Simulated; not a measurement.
# H2Br (doublet): trial inputs and their diagnosis at distance H1–H2 along a hydrogen transfer = 1.090 Å

2 inputs are run for H2Br (doublet) as typed; the log has to tell whether the result can be used and what must change.

Method: the settings change from run to run; program: unnamed code, Gaussian basis.

### Step 1. The geometry

The geometry derives from fragments relaxed apart (PBE0/def2-TZVP) and kept rigid, so it is no stationary point. A hydrogen atom is moved between rigid fragments. No spin-orbit coupling is included. The filled d shell of Br counts as core when cores are frozen.

3 atoms, charge 0, spin multiplicity 2.

Atoms are counted from 1 here; the program's logs count them from 0.

Bond lengths: H2–Br3 1.789 Å.

### Step 2. Input 1

in.yaml

```yaml
crystal:
  periodic: [false, false, false]
  atoms:
    - {symbol: H, position_ang: [0.000000, 0.000000, -1.323000]}
    - {symbol: H, position_ang: [0.000000, 0.000000, -0.233000]}
    - {symbol: Br, position_ang: [0.000000, 0.000000, 1.556000]}
basis:
  gaussian: {orbitals: 6-31G}
magnetization: {spin_polarized: true, initial_magnetization: 1}
correlation: {method: mp2, electrons: outside_noble_gas}
scf: {lower_state_search: off}
nroots: 3
```

Launch:

```bash
dft run in.yaml --threads 1 --pin off --events-out ev --progress --plain --max-ram 2393MiB
```

Output:

```text
Error: YAML parse error: error: line 12 column 1: unknown field `nroots`, expected one of crystal, accuracy, basis, kpoints, hamiltonian, magnetization, projection, total_charge, correlation, batch, efield, external_charges, scf, relax, neb, saddle, md, ramp, phonons, dielectric, real_time, elastic, magnetic_configurations, gw, evaluate, workflow, output, checkpoint, execution
  --> <input>:12:1
   |
10 | correlation: {method: mp2, electrons: outside_noble_gas}
11 | scf: {lower_state_search: off}
12 | nroots: 3
   | ^ unknown field `nroots`, expected one of crystal, accuracy, basis, kpoints, hamiltonian, magnetization, projection, total_charge, correlation, batch, efield, external_charges, scf, relax, neb, saddle, md, ramp, phonons, dielectric, real_time, elastic, magnetic_configurations, gw, evaluate, workflow, output, checkpoint, execution
```

Run time: 0.03 s. Hardware: 1 thread of Arm Neoverse V2, shared host.

**Diagnosis.** The run was refused. The input holds a key that the program doesn't read here. Fix: remove it or spell it as the reference does.

### Step 3. Input 2

in.yaml

```yaml
crystal:
  periodic: [false, false, false]
  atoms:
    - {symbol: H, position_ang: [0.050000, 0.300000, -0.233000]}
    - {symbol: H, position_ang: [0.000000, 0.000000, -0.233000]}
    - {symbol: Br, position_ang: [0.000000, 0.000000, 1.556000]}
basis:
  gaussian: {orbitals: def2-SVP}
magnetization: {spin_polarized: false, initial_magnetization: 1}
correlation: {method: fic_mrcisd_q, electrons: outside_noble_gas, active_space: {window: {electrons: 3, orbitals: 7}}}
```

Launched as before.

Output, cut to the lines that bear on the results:

```text
Functional definition: HF
  name "HF"
  cite "Fock, Z. Phys. 61, 126 (1930) doi:10.1007/BF01340294"
  parent pbe
[...]
408 factors; integrals over basis functions are off by at most 1.9e-3 eV
[...]
mean field -70005.60441952 eV, -2572.6585109145 hartree, gradient 8.5e-6 eV, S^2 0.750000; 2 other end points of the search recorded, 0 dependent functions left out
reference -70005.60441952 eV, -2572.6585109145 hartree; 19, 18 occupied and 23, 24 virtual orbitals, 408 factors
state -70006.24835911 eV, -2572.6821752578 hartree
contracted CI cycle   1: correlation 0.00000000 eV, 0.0000000000 hartree, residual 1.58e1 eV
contracted CI cycle   2: correlation -3.21506194 eV, -0.1181513471 hartree, residual 2.73e0 eV
contracted CI cycle   3: correlation -3.31152456 eV, -0.1216962829 hartree, residual 5.95e-1 eV
contracted CI cycle   4: correlation -3.31648479 eV, -0.1218785679 hartree, residual 1.54e-1 eV
[...]
contracted CI cycle   2: correlation -3.20751925 eV, -0.1178741582 hartree, residual 2.86e0 eV
contracted CI cycle   3: correlation -3.31270081 eV, -0.1217395094 hartree, residual 6.69e-1 eV
contracted CI cycle   4: correlation -3.31917143 eV, -0.1219773002 hartree, residual 1.77e-1 eV
contracted CI cycle   5: correlation -3.31965463 eV, -0.1219950574 hartree, residual 5.15e-2 eV
contracted CI cycle   6: correlation -3.31969591 eV, -0.1219965745 hartree, residual 1.55e-2 eV
contracted CI cycle   7: correlation -3.31969950 eV, -0.1219967065 hartree, residual 4.56e-3 eV
contracted CI cycle   8: correlation -3.31969982 eV, -0.1219967181 hartree, residual 1.37e-3 eV
state -70006.24500376 eV, -2572.6820519510 hartree; corrected -70009.73659147 eV, -2572.8103654328 hartree
state -70006.24500376 eV, -2572.6820519510 hartree; corrected -70009.73659147 eV, -2572.8103654328 hartree
WARN: the results are in doubt because another end's mean lies 0.003 eV lower, and its corrected mean 0.001 eV higher
Total energy: -70009.73659147 eV, -2572.8103654328 hartree
In doubt: another end's mean lies 0.003 eV lower, and its corrected mean 0.001 eV higher
```

Run time: 12 s. Hardware: 1 thread of Arm Neoverse V2, shared host.

What is wrong: The run converged, which proves nothing about the input. One atom lies on top of another. The shortest distance is 0.30 Å, against 1.09 Å in the geometry of step 1. Its energy belongs to another geometry. Cure: restore its position.

### Step 4. How the runs ended

| input | level | ended | cause | time |
| --- | --- | --- | --- | --- |
| 1 | MP2 on UHF/6-31G | refused | the input holds a key that the program doesn't read here | 0.03 s |
| 2 | MRCISD+Q(3,7)/def2-SVP | converged | one atom lies on top of another | 12 s |

1 refused, 1 converged. The input that converges on a wrong geometry or spin is the dangerous one: no error points at it, so geometry and ⟨S²⟩ have to be checked.
